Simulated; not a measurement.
# GeC (singlet): inputs that go wrong at distance Ge1–C2 = 2.606 Å

2 inputs are run for GeC (singlet) as typed; the log has to tell whether the result can be used and what must change.

Computed with an electronic-structure code, Gaussian basis. Level: the settings change from run to run.

33 further runs of the same task are left out: 1 for a mislabelled method, 2 for a known fault of the program, 21 that didn't finish, 9 set aside as unsound or not needed.

### 1 The geometry

The geometry derives from a PBE0/def2-TZVP stationary point (not a proven minimum). One bond is set to the value named and the two fragments are kept rigid. No spin-orbit coupling is included. 

2 atoms, charge 0, spin multiplicity 1.

Atoms are counted from 1 here; the program's logs count them from 0.

No contacts short enough for the rule that draws bonds.

### 2 Attempt 1

Input file in.yaml:

```yaml
crystal:
  periodic: [false, false, false]
  atoms:
    - {symbol: Ge, position_ang: [0.000000, 0.000000, 0.000000]}
    - {symbol: C, position_ang: [0.000000, 0.000000, 2.606000]}
basis:
  gaussian: {orbitals: STO-3G, point_charges: [{charge: -0.50, position_ang: [3.264, -0.002, -0.183]}]}
correlation: {method: sc_nevpt2, electrons: outside_noble_gas, active_space: {window: {electrons: 2, orbitals: 2}, states: [{multiplicity: 1, irrep: 12, weights: [1]}]}}
```

Started as:

```console
dft run in.yaml --threads 1 --pin off --events-out ev --progress --plain --max-ram 2393MiB
```

The program printed:

```text
Functional definition: HF
  name "HF"
  cite "Fock, Z. Phys. 61, 126 (1930) doi:10.1007/BF01340294"
  parent pbe
  exchange = exact_x
  correlation = 0
the irreps are read with x along [-0.000, -0.000, 1.000], y along [1.000, -0.001, 0.000] and z along [0.001, 1.000, 0.000] of the geometry given
277 factors; integrals over basis functions are off by at most 3.7e-8 eV
mean field evaluation 1: about -56834.6562 eV, gradient 1.6e1 eV
mean field evaluation 2: about -56834.6622 eV, gradient 1.6e1 eV
mean field evaluation 4: about -56835.9490 eV, gradient 2.0e0 eV
mean field evaluation 8: about -56835.9120 eV, gradient 2.6e-1 eV
mean field evaluation 16: about -56836.5710 eV, gradient 1.1e-6 eV
mean field evaluation 32: about -56836.5035 eV, gradient 3.6e-4 eV
mean field evaluation 64: about -56836.2981 eV, gradient 2.0e-6 eV
mean field evaluation 96: about -56836.5675 eV, gradient 9.7e-2 eV
mean field evaluation 128: about -56836.2981 eV, gradient 8.3e-5 eV
mean field evaluation 160: about -56831.2062 eV, gradient 3.0e1 eV
mean field evaluation 192: about -56836.5686 eV, gradient 4.7e-1 eV
mean field -56836.57101740 eV, -2088.7054596780 hartree, gradient 1.2e-6 eV, S^2 0.000000; 19 other end points of the search recorded, 0 dependent functions left out; unrestricted orbitals would lower it
reference -56836.57101740 eV, -2088.7054596780 hartree; 19, 19 occupied and 4, 4 virtual orbitals, 277 factors
Error: the irrep 12 is not accepted for these orbitals, which take A', A'', or 1 to 2
```

It took 0.69 s on 1 thread of Arm Neoverse V1, shared host.

What is wrong: The run stopped with an error. The symmetry label isn't in the molecule's group. To mend it, name an irrep that the log lists.

### 3 Attempt 2

Input file in.yaml:

```yaml
crystal:
  periodic: [false, false, false]
  atoms:
    - {symbol: Ge, position_ang: [0.000000, 0.000000, 0.000000]}
    - {symbol: C, position_ang: [0.000000, 0.000000, 2.606000]}
basis:
  gaussian: {orbitals: def2-TZVPP}
magnetization: {spin_polarized: false}
correlation: {method: ccsdtq, electrons: all}
scf: {lower_state_search: full}
output: {forces: true}
```

Same command.

The program printed:

```text
Functional definition: HF
  name "HF"
  cite "Fock, Z. Phys. 61, 126 (1930) doi:10.1007/BF01340294"
  parent pbe
  exchange = exact_x
  correlation = 0
880 factors; integrals over basis functions are off by at most 1.9e-7 eV
mean field evaluation 1: about -57493.7566 eV, gradient 1.8e1 eV
mean field evaluation 2: about -57493.7874 eV, gradient 1.8e1 eV
mean field evaluation 4: about -57495.2866 eV, gradient 2.0e0 eV
mean field evaluation 8: about -57495.3154 eV, gradient 2.6e-1 eV
mean field evaluation 16: about -57495.4177 eV, gradient 1.6e-1 eV
mean field evaluation 32: about -57495.3153 eV, gradient 3.0e-1 eV
mean field evaluation 64: about -57495.3463 eV, gradient 1.1e0 eV
mean field evaluation 96: about -57495.3252 eV, gradient 9.9e-1 eV
mean field evaluation 128: about -57495.2926 eV, gradient 5.8e0 eV
mean field evaluation 160: about -57495.4183 eV, gradient 1.4e-3 eV
mean field evaluation 192: about -57495.4176 eV, gradient 1.6e-1 eV
mean field evaluation 224: about -57495.4182 eV, gradient 6.1e-2 eV
mean field evaluation 256: about -57469.5486 eV, gradient 3.4e1 eV
mean field evaluation 288: about -57486.2520 eV, gradient 3.2e1 eV
mean field evaluation 320: about -57460.4034 eV, gradient 7.4e1 eV
mean field evaluation 352: about -57491.8991 eV, gradient 7.0e-1 eV
mean field evaluation 384: about -57495.4181 eV, gradient 5.1e-2 eV
mean field evaluation 416: about -57492.8291 eV, gradient 7.5e0 eV
mean field evaluation 448: about -57477.0389 eV, gradient 9.4e-1 eV
mean field evaluation 480: about -57493.1627 eV, gradient 2.3e-2 eV
mean field evaluation 512: about -57495.3071 eV, gradient 7.2e-2 eV
mean field evaluation 544: about -57492.1369 eV, gradient 3.6e0 eV
mean field evaluation 576: about -57490.7966 eV, gradient 3.4e0 eV
mean field evaluation 608: about -57470.6440 eV, gradient 6.1e1 eV
mean field evaluation 640: about -57495.4177 eV, gradient 7.8e-2 eV
mean field evaluation 672: about -57494.2871 eV, gradient 2.0e-1 eV
mean field evaluation 704: about -57493.2672 eV, gradient 6.4e-3 eV
mean field evaluation 736: about -57486.8736 eV, gradient 3.1e1 eV
mean field evaluation 768: about -57495.4134 eV, gradient 2.6e-1 eV
mean field evaluation 800: about -57495.2361 eV, gradient 2.3e0 eV
mean field evaluation 832: about -57494.2880 eV, gradient 1.2e-3 eV
mean field evaluation 864: about -57495.2856 eV, gradient 4.0e-1 eV
mean field evaluation 896: about -57490.8909 eV, gradient 1.5e-2 eV
mean field -57495.41828584 eV, -2112.9176502105 hartree, gradient 1.0e-6 eV, S^2 0.000000; 17 other end points of the search recorded, 0 dependent functions left out; unrestricted orbitals would lower it
mean field evaluation 928: about -57498.2724 eV, gradient 8.1e-2 eV
mean field evaluation 960: about -57495.4183 eV, gradient 1.9e-3 eV
mean field evaluation 992: about -57495.4183 eV, gradient 1.7e-4 eV
mean field evaluation 1024: about -57498.2729 eV, gradient 2.8e-4 eV
mean field evaluation 1056: about -57497.3519 eV, gradient 8.9e-1 eV
mean field evaluation 1088: about -57497.9154 eV, gradient 1.6e-1 eV
mean field evaluation 1120: about -57498.2101 eV, gradient 7.6e-1 eV
mean field evaluation 1152: about -57495.3068 eV, gradient 3.0e-3 eV
mean field evaluation 1184: about -57494.7492 eV, gradient 1.4e1 eV
mean field evaluation 1216: about -57498.2721 eV, gradient 1.2e-1 eV
mean field evaluation 1248: about -57497.7574 eV, gradient 4.9e0 eV
mean field evaluation 1280: about -57498.2647 eV, gradient 6.9e-1 eV
mean field evaluation 1312: about -57498.2698 eV, gradient 5.8e-1 eV
mean field evaluation 1344: about -57498.2635 eV, gradient 4.8e-1 eV
mean field evaluation 1376: about -57493.5377 eV, gradient 7.6e0 eV
mean field evaluation 1408: about -57497.5461 eV, gradient 2.9e-1 eV
mean field evaluation 1440: about -57498.0295 eV, gradient 3.0e-3 eV
mean field evaluation 1472: about -57498.2125 eV, gradient 6.7e-1 eV
mean field evaluation 1504: about -57498.2530 eV, gradient 2.4e-1 eV
mean field evaluation 1536: about -57498.2726 eV, gradient 8.1e-2 eV
mean field evaluation 1568: about -57494.9246 eV, gradient 2.9e0 eV
mean field evaluation 1600: about -57495.4183 eV, gradient 4.9e-7 eV
mean field evaluation 1632: about -57495.4183 eV, gradient 2.6e-4 eV
mean field evaluation 1664: about -57495.3069 eV, gradient 2.2e-2 eV
determinant -57495.41828584 eV, -2112.9176502105 hartree, with singles and doubles -57509.96079905 eV, -2113.4520777136 hartree
determinant -57495.30694141 eV, -2112.9135583780 hartree, with singles and doubles -57509.94943938 eV, -2113.4516602532 hartree
determinant -57495.30681569 eV, -2112.9135537580 hartree, with singles and doubles -57509.96927982 eV, -2113.4523893761 hartree
determinant -57494.28796381 eV, -2112.8761116421 hartree, with singles and doubles -57507.99284843 eV, -2113.3797568621 hartree
determinant -57493.26715982 eV, -2112.8385977874 hartree, with singles and doubles -57506.18400721 eV, -2113.3132831736 hartree
determinant -57493.16269352 eV, -2112.8347587213 hartree, with singles and doubles -57508.74861859 eV, -2113.4075309035 hartree
determinant -57495.41828584 eV, -2112.9176502105 hartree, with singles and doubles -57509.98956092 eV, -2113.4531346928 hartree
determinant -57495.30694141 eV, -2112.9135583780 hartree, with singles and doubles -57509.98002411 eV, -2113.4527842214 hartree
determinant -57495.30681569 eV, -2112.9135537580 hartree, with singles and doubles -57509.98439979 eV, -2113.4529450248 hartree
Error: SIGTERM received: run cancelled behind 1672 evaluations of the mean field
```

Run time: 82 s. Hardware: 1 thread of Arm Neoverse V1, shared host.

Diagnosis: The run was cut at its time limit. The job is too large for the time given. Cure: a smaller basis or space, or a lower level; a longer limit helps only where the log shows it near its end.

### 4 Summary

| attempt | level | ended | cause | time |
| --- | --- | --- | --- | --- |
| 1 | NEVPT2(2,2)/STO-3G | stopped by an error | the symmetry label isn't in the molecule's group | 0.69 s |
| 2 | CCSDTQ on RHF/def2-TZVPP | cut at its time limit | the job is too large for the time given | 82 s |

1 stopped by an error, 1 cut at its time limit.
